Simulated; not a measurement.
# MgZn2: sliding across a plane

The task, for MgZn2: slide the crystal rigidly across a (0 0 1) plane.

Method: DFT PBEsol, scalar-relativistic, plane waves, PAW.

3 further runs of the same task are left out: 3 set aside as unsound or not needed.

## Step 1: Starting point

It takes space group Cmcm (No. 63, orthorhombic). Conventional cell: a = 4.899 Å, b = 7.606 Å, c = 5.347 Å, α = 90.00°, β = 90.00°, γ = 90.00°. Around Mg (site symmetry m2m) lie 11 Zn at 2.65 to 3.02 Å. Zn (site symmetry m2m) is surrounded by 2 Zn at 2.61 Å and 5 Mg at 2.65 to 2.71 Å. Zn (site symmetry 2/m) is surrounded by 4 Zn at 2.61 to 2.67 Å and 6 Mg at 3.00 to 3.02 Å.

Structure file:

```cif
data_structure
_symmetry_space_group_name_H-M 'Cmcm'
_symmetry_Int_Tables_number 63
_cell_length_a 4.8989
_cell_length_b 7.6058
_cell_length_c 5.3466
_cell_angle_alpha 90.000
_cell_angle_beta 90.000
_cell_angle_gamma 90.000
_cell_volume 199.21
loop_
_atom_site_label
_atom_site_type_symbol
_atom_site_symmetry_multiplicity
_atom_site_Wyckoff_symbol
_atom_site_fract_x
_atom_site_fract_y
_atom_site_fract_z
_atom_site_occupancy
Mg1 Mg 4 c 0.50000 0.85650 0.25000 1
Zn1 Zn 4 c 0.50000 0.79485 0.75000 1
Zn2 Zn 4 a 0.00000 0.00000 0.00000 1
```

It goes back to an entry of the Materials Project, which need not be the stable form.

It is built from the cell relaxed beforehand with the same method (16.60 Å³/atom).

## Step 2: The reference cell

The cell is repeated 2 times, 12 atoms in all. The reference gives a free energy of -33895.1462 eV, pressure -0.04 GPa, largest force 0.013 eV/Å and gap on the mesh none (metal). It was computed beforehand with the settings of the runs below.

## Step 3: Setting up sliding across a plane

The cut lies on the cell's a–b face, a (0 0 1) plane of area 18.63 Å², between layers 1.34 Å apart (Zn below, Mg, Zn above); the cell is 10.7 Å thick. Vector c is tilted by f times 1·a − 1·b (length 7.606 Å) with the atoms' Cartesian places fixed: one unrelaxed fault per cell.

## Step 4: f = 0.167

input.yaml

```yaml
crystal:
  lattice:
    - [-2.4494416755, 3.8028804882, 0.0]
    - [-2.4494416755, -3.8028804882, 0.0]
    - [0.0, 1.2678803548, 10.6931519724]
  atoms:
    - { symbol: Mg, position: [0.304408215, 0.695591785, 0.3125] }
    - { symbol: Mg, position: [0.221058215, 0.778941785, 0.8125] }
    - { symbol: Mg, position: [0.633079285, 0.366920715, 0.0625] }
    - { symbol: Mg, position: [0.549729285, 0.450270715, 0.5625] }
    - { symbol: Zn, position: [0.2844289974, 0.7155710026, 0.0625] }
    - { symbol: Zn, position: [0.2010789974, 0.7989210026, 0.5625] }
    - { symbol: Zn, position: [0.96874375, 0.03125625, 0.1875] }
    - { symbol: Zn, position: [0.88539375, 0.11460625, 0.6875] }
    - { symbol: Zn, position: [0.6530585026, 0.3469414974, 0.3125] }
    - { symbol: Zn, position: [0.5697085026, 0.4302914974, 0.8125] }
    - { symbol: Zn, position: [0.92706875, 0.07293125, 0.4375] }
    - { symbol: Zn, position: [0.84371875, 0.15628125, 0.9375] }
basis:
  ecutwfc: 420
kpoints:
  mp_grid: { grid: [11, 11, 5] }
hamiltonian:
  xc: pbesol
scf:
  occupations: { method: gaussian, width: 0.15 }
output:
  forces: true
  stress: true
  eigenvalues: true
  write_density: true
  write_potential: true
  elf: true
  volumetric_format: npy
```

On the command line:

```bash
$ dft run input.yaml --threads 2 --pin off --max-ram 5120MiB --backend cpu --events-out ev --progress --plain --runs-dir out
```

Output:

```text
Warning: RAYON_NUM_THREADS=2 ignored (pool sized by the plan → 2); use --threads N
Engine: dft, aarch64-unknown-linux-gnu
Pseudopotentials: kind: paw
Pseudopotential: Mg, paw, valence charge 10, recommended cutoff 420 eV (normal), Mg.paw
Pseudopotential: Zn, paw, valence charge 12, recommended cutoff 420 eV (normal), Zn.paw
Functional definition: PBEsol
  exchange = pbesol_x
  correlation = pbesol_c
Crystal: 12 atoms, lattice volume = 199.212 Å³
Basis set: ecut = 420 eV, 3905 PW (Γ), exchange–correlation on 64×64×144 points (8 copies of the dense FFT grid, shifted against one another)
Bands: 82, of which v1, the nominal top of the filled ones, is band 68 counted from 1 (67 counted from 0)
Symmetry: 2 space group operations
Space group: Cm (ITA 8), of the structure as read, at distance tolerance 5.8e-5 Å
k-points: 168 of 605 (time reversal used)
Non-local potential: Mg, projectors of the file, l = 0: 3, l = 1: 2, l = 2: 1
Non-local potential: Zn, projectors of the file, l = 0: 2, l = 1: 2, l = 2: 3, l = 3: 1
PAW form: soft (Blöchl's): semilocal exchange-correlation on the pseudo side does not see the compensation charge
PAW frozen core: Mg, regenerated for the run's functional, and the local potential with it (the file was generated under x = pbe(κ = 0.804, μ = 0.2195149727645171), c = pbe(β = 0.06672455060314922))
PAW frozen core: Zn, regenerated for the run's functional, and the local potential with it (the file was generated under x = pbe(κ = 0.804, μ = 0.2195149727645171), c = pbe(β = 0.06672455060314922))
PAW one-centre angular grid: Mg, 110 points (default); XC on 64 Gauss nodes
PAW one-centre angular grid: Zn, 590 points (default); XC on 64 Gauss nodes
Initial density: superposition of atomic densities (neutral atoms: chi_scale 0, normalization atom), corrected by the library's trained network
Initial wavefunctions: pseudopotential atomic-orbital guess
Functional: x = pbesol(κ = 0.804, μ = 0.12345679012345678), c = pbesol(β = 0.046)
SCF iter   1: F=—  HF=-33893.249246 eV  |F-HF|=—  |Δ(HF+E_count)|=         —  Δρ=3.81e-3  dr2=1.96e-2  ethr=1.77e-3  ⟨swp⟩=9.0  Hψ=65205  notcnv=0  defer=78
preconditioner: auto → Kerker (q_TF=auto, 2.560 Å⁻¹)  [metal: Δε(μ)=0.006 eV  Ē_g=9.872 eV  σ=0.150 eV  W_gap=0.02  n_scr=48 (ndim 8)  ℏωp=26.8 eV  f_vac=0.000  D(μ)=3.71/eV (n_scr^D=24)]
SCF iter   2: F=—  HF=-33893.242291 eV  |F-HF|=—  |Δ(HF+E_count)|=   6.95e-3  Δρ=1.14e-3  dr2=3.88e-3  ethr=1.44e-5  ⟨swp⟩=2.0  Hψ=25323  notcnv=0  defer=82
SCF iter   3: F=—  HF=-33893.241008 eV  |F-HF|=—  |Δ(HF+E_count)|=   1.28e-3  Δρ=9.31e-4  dr2=2.18e-3  ethr=2.85e-6  ⟨swp⟩=2.0  Hψ=20294  notcnv=0  defer=82
SCF iter   4: F=—  HF=-33893.240459 eV  |F-HF|=—  |Δ(HF+E_count)|=   5.49e-4  Δρ=2.81e-4  dr2=2.78e-4  ethr=1.60e-6  ⟨swp⟩=2.4  Hψ=22121  notcnv=0  defer=82
SCF iter   5: F=—  HF=-33893.240400 eV  |F-HF|=—  |Δ(HF+E_count)|=   5.88e-5  Δρ=1.26e-4  dr2=2.96e-5  ethr=2.04e-7  ⟨swp⟩=2.0  Hψ=21417  notcnv=0  defer=82
SCF iter   6: F=—  HF=-33893.240323 eV  |F-HF|=—  |Δ(HF+E_count)|=   7.74e-5  Δρ=1.05e-4  dr2=1.43e-5  ethr=2.18e-8  ⟨swp⟩=2.0  Hψ=21532  notcnv=0  defer=82
SCF iter   7: F=—  HF=-33893.240315 eV  |F-HF|=—  |Δ(HF+E_count)|=   7.83e-6  Δρ=1.71e-5  dr2=6.05e-7  ethr=1.05e-8  ⟨swp⟩=2.0  Hψ=21350  notcnv=0  defer=82
SCF iter   8: F=-33893.240315 eV  HF=-33893.240315 eV  |F-HF|=4.74e-8  |Δ(HF+E_count)|=   3.04e-7  Δρ=5.57e-6  dr2=7.40e-8  ethr=7.35e-11  ⟨swp⟩=11.9  Hψ=109885  notcnv=0
SCF 1 converged in 8 iterations: F = -33893.240315 eV  dr2 = 7.40e-8
SCF converged after 8 iterations
Free energy (F): -33893.240315 eV
Harris-Foulkes:  -33893.240315 eV  (|F-HF|=4.74e-8)
Internal energy: -33893.198593 eV  (E = F + TS)
E sigma→0 (E₀):  -33893.219454 eV
Entropy (-TS):   -0.041722 eV (-3.477 meV/atom)
Fermi energy:    9.303048 eV
--- Per-component energies (eV) ---
  E_band       = -1054.658154
  E_kinetic    = 1357.465064
  E_local      = -19010.993946  (includes V_loc(G=0)·N_el)
  E_nonlocal   = 5271.310391
  E_hartree    = 7561.230855
  E_xc         = -1208.592383
  E_vxc        = -579.066531  (∫ρ·V_xc dr)
  E_paw        = -15416.469727  (= ΣΔE_a)
  E_vpaw       = -3215.855287  (= ΣTr[D̂ρ^β])
  E_aug_tail   = -0.002972  (compensation charges beyond the density's cutoff)
  E_ewald      = -12453.760164
  E_core_change = 6.614288  (= ΣΔE_core)
  E_smearing   = -0.041722  (= −TS)
  E_closure    = 0.000000  (closes the sum)
  Σ components = -33893.240315   (vs F -33893.240315, Δ=0.00e0)
--- Forces (eV/Å), atoms counted from 1 ---
  atom   1  Mg     0.00000000    -0.00144709    -0.02424526
  atom   2  Mg     0.00000000    -0.13344214     0.08660658
  atom   3  Mg     0.00000000    -4.75248333     4.37763426
  atom   4  Mg     0.00000000    -0.01122027     0.00708341
  atom   5  Zn     0.00000000    -0.08015807    -0.23148714
  atom   6  Zn     0.00000000     0.05260151    -0.07335324
  atom   7  Zn     0.00000000     0.04041965    -0.18717028
  atom   8  Zn     0.00000000     0.06096915    -0.03236372
  atom   9  Zn     0.00000000    -0.05958397     0.09248740
  atom  10  Zn     0.00000000    -0.22947024     0.23531309
  atom  11  Zn     0.00000000     0.01199176     0.04689701
  atom  12  Zn     0.00000000     5.10184136    -4.29742539
  max |Σ_I F_I| component: 2.33e-5 eV/Å
--- Stress (GPa, compression-positive) ---
       -1.420482       0.000000       0.000000
        0.000000       6.115503      -5.024952
        0.000000      -5.024952       4.765911
  P = ⅓ Tr σ = 3.1536 GPa (31.536 kbar)
--- Band table (eV; the first three rows and the last of 168) ---
  k-point 0: bands = ["-66.3550", "-66.3355", "-66.3347", "-66.3217", "-33.3661", "-33.3073", "-33.2983", "-33.2926", "-33.2901", "-33.2896", "-33.2777", "-33.2744", "-33.2735", "-33.2726", "-33.2308", "-33.2286", "-0.1434", "0.9911", "1.0091", "1.0831", "1.1622", "1.1848", "1.2884", "1.3298", "1.4030", "1.4573", "1.4660", "1.5260", "1.5330", "1.5469", "1.5568", "1.5983", "1.6163", "1.6774", "1.6887", "1.7232", "1.7505", "1.7649", "1.7847", "1.8099", "1.8488", "1.8612", "1.8798", "1.9364", "1.9405", "1.9961", "2.0254", "2.0348", "2.0910", "2.1051", "2.1106", "2.1163", "2.1286", "2.1311", "2.1986", "2.2110", "2.2150", "2.2889", "2.3513", "5.2204", "5.6030", "8.9803", "9.0215", "9.1959", "9.6044", "9.6157", "9.6835", "9.9890", "10.1470", "10.4219", "10.6713", "10.8199", "11.0135", "11.1583", "11.5506", "11.7356", "11.8219", "12.1995", "12.9557", "12.9982", "13.1782", "13.6937"]
  k-point 1: bands = ["-66.3550", "-66.3355", "-66.3347", "-66.3217", "-33.3661", "-33.3073", "-33.2983", "-33.2926", "-33.2901", "-33.2896", "-33.2777", "-33.2744", "-33.2735", "-33.2726", "-33.2308", "-33.2286", "-0.0906", "0.6692", "1.0485", "1.0744", "1.1848", "1.2794", "1.3316", "1.3340", "1.4096", "1.4600", "1.4613", "1.5283", "1.5336", "1.5493", "1.5613", "1.6086", "1.6291", "1.6889", "1.6913", "1.7360", "1.7447", "1.7686", "1.7837", "1.8024", "1.8371", "1.8655", "1.8910", "1.9300", "1.9439", "2.0270", "2.0306", "2.0397", "2.0901", "2.0979", "2.1104", "2.1214", "2.1303", "2.1513", "2.1976", "2.2097", "2.2553", "2.3227", "2.3920", "4.4322", "6.4631", "8.9712", "9.0365", "9.1782", "9.3463", "9.6688", "9.8100", "9.8657", "10.1063", "10.3634", "10.5759", "10.9244", "10.9433", "11.1534", "11.3578", "11.9950", "12.0090", "12.1332", "12.6574", "12.7233", "13.1677", "13.8554"]
  k-point 2: bands = ["-66.3550", "-66.3355", "-66.3347", "-66.3217", "-33.3661", "-33.3073", "-33.2983", "-33.2926", "-33.2901", "-33.2896", "-33.2777", "-33.2744", "-33.2735", "-33.2726", "-33.2308", "-33.2286", "0.0642", "0.3331", "1.0513", "1.0713", "1.1847", "1.2917", "1.3348", "1.3686", "1.4210", "1.4510", "1.4693", "1.5221", "1.5339", "1.5563", "1.5683", "1.6122", "1.6407", "1.6969", "1.7141", "1.7335", "1.7428", "1.7710", "1.7830", "1.7949", "1.8308", "1.8713", "1.9041", "1.9382", "1.9514", "2.0137", "2.0368", "2.0530", "2.0891", "2.0910", "2.1239", "2.1259", "2.1356", "2.1603", "2.1955", "2.2076", "2.2389", "2.3607", "2.8421", "3.5828", "7.5014", "8.5028", "9.0655", "9.1885", "9.4015", "9.4820", "9.7044", "9.8113", "9.9649", "10.2972", "10.4845", "10.7485", "11.1261", "11.3825", "11.3833", "12.0270", "12.0633", "12.4166", "12.4687", "12.5392", "12.8607", "13.4535"]
  k-point 167: bands = ["-66.3550", "-66.3355", "-66.3347", "-66.3217", "-33.3663", "-33.3074", "-33.2983", "-33.2929", "-33.2904", "-33.2895", "-33.2779", "-33.2747", "-33.2732", "-33.2729", "-33.2310", "-33.2287", "1.0090", "1.0344", "1.1678", "1.2195", "1.3081", "1.4208", "1.4437", "1.4485", "1.4532", "1.4977", "1.5899", "1.5981", "1.6239", "1.6502", "1.6796", "1.6980", "1.7026", "1.7598", "1.7609", "1.7803", "1.8049", "1.8147", "1.8151", "1.8440", "1.8491", "1.9014", "1.9223", "1.9361", "1.9508", "1.9750", "1.9803", "1.9983", "2.0378", "2.0700", "2.0869", "2.1371", "2.1452", "2.1827", "2.1969", "2.3432", "2.5345", "2.9182", "3.3174", "4.4398", "4.6296", "4.9251", "5.7781", "6.4865", "6.9986", "7.5036", "7.9080", "8.3735", "8.5972", "8.6891", "9.2182", "10.4858", "10.9866", "11.1633", "12.0032", "12.9006", "13.0703", "15.0379", "15.3203", "16.0046", "16.0605", "16.1079"]
```

Run time: 3.2 min. Hardware: 2 threads of Arm Neoverse V2, shared host; peak memory 1.8 GiB.

Axes a, b and c in the maps are those of this run's conventional cell (a, b, c = 7.606, 4.899, 10.768 Å).

Density in a lattice plane of the grid's cell (edges 7.61 and 10.77 Å, at 0.000 of the third edge), which holds Mg and Zn.

Ten even steps from ' ' (0.08 e/Å³) to '@' (30.99 e/Å³):
```
        ++##        ##::        
        ::..        --          
::                            ..
++                            **
                                
        ::%%..      ****        
        ..::        ::..        
                              ::
                            --@@
                                
      @@--      ::##            
      --        ..::            
                            ::..
                            @@::
                                
      ==**        @@::          
      ::..        ::            
                          ..::  
                          ##**  
                                
```
Columns run along the first of these edges and rows up along the second, over one cell in 16 and 20 even steps from the bottom left corner. Atoms in the plane (fractional): Mg at (0.30, 0.69), Mg at (0.22, 0.19), Mg at (0.63, 0.94), Mg at (0.55, 0.44), Zn at (0.28, 0.94), Zn at (0.20, 0.44), Zn at (0.97, 0.81), Zn at (0.89, 0.31), Zn at (0.65, 0.69), Zn at (0.57, 0.19), Zn at (0.93, 0.56), Zn at (0.84, 0.06).

ELF in the same plane.

Ten even steps from ' ' (0.00) to '@' (0.48):
```
++****--    --##::##++%%--%%**++
==++##==    ==%%::**%%**::##++==
  --##**++++##@@##....::****==  
  --**@@##++**%%@@@@##**##++--  
--==##==::++::==@@++----++##==::
++****..%%==##::%%--    --####++
==****..%%%%====##--    ==##++==
::==%%++....--%%@@**++++**++..  
..++######@@@@%%##**##%%##==    
==**==----++@@--..++..==##==--::
%%++..    ++%%..%%++##..##******
**++::  ..++@@..%%%%----##++====
==##++++**%%@@==....==%%++--  ..
==##%%##++##%%@@%%####%%++..    
++##::--==..##%%++----++**==::--
%%++--##**==++**..    ==##**++**
%%++::@@%%..##++::  ::++**======
++##::....++##**====++%%==    --
==++**####******######%%==    --
====++==--::==****..==--**----==
```
Columns run along the first of these edges and rows up along the second, over one cell in 16 and 20 even steps from the bottom left corner. Atoms in the plane (fractional): Mg at (0.30, 0.69), Mg at (0.22, 0.19), Mg at (0.63, 0.94), Mg at (0.55, 0.44), Zn at (0.28, 0.94), Zn at (0.20, 0.44), Zn at (0.97, 0.81), Zn at (0.89, 0.31), Zn at (0.65, 0.69), Zn at (0.57, 0.19), Zn at (0.93, 0.56), Zn at (0.84, 0.06).

Both are smooth fields of the valence electrons: close to the nuclei they are not physical.

Outside the cores ELF peaks at 0.49 between the atoms, 1.4 Å from Zn; 0.46 on the Mg–Zn line, 1.5 Å from Mg.

[end of part 1 of 2]
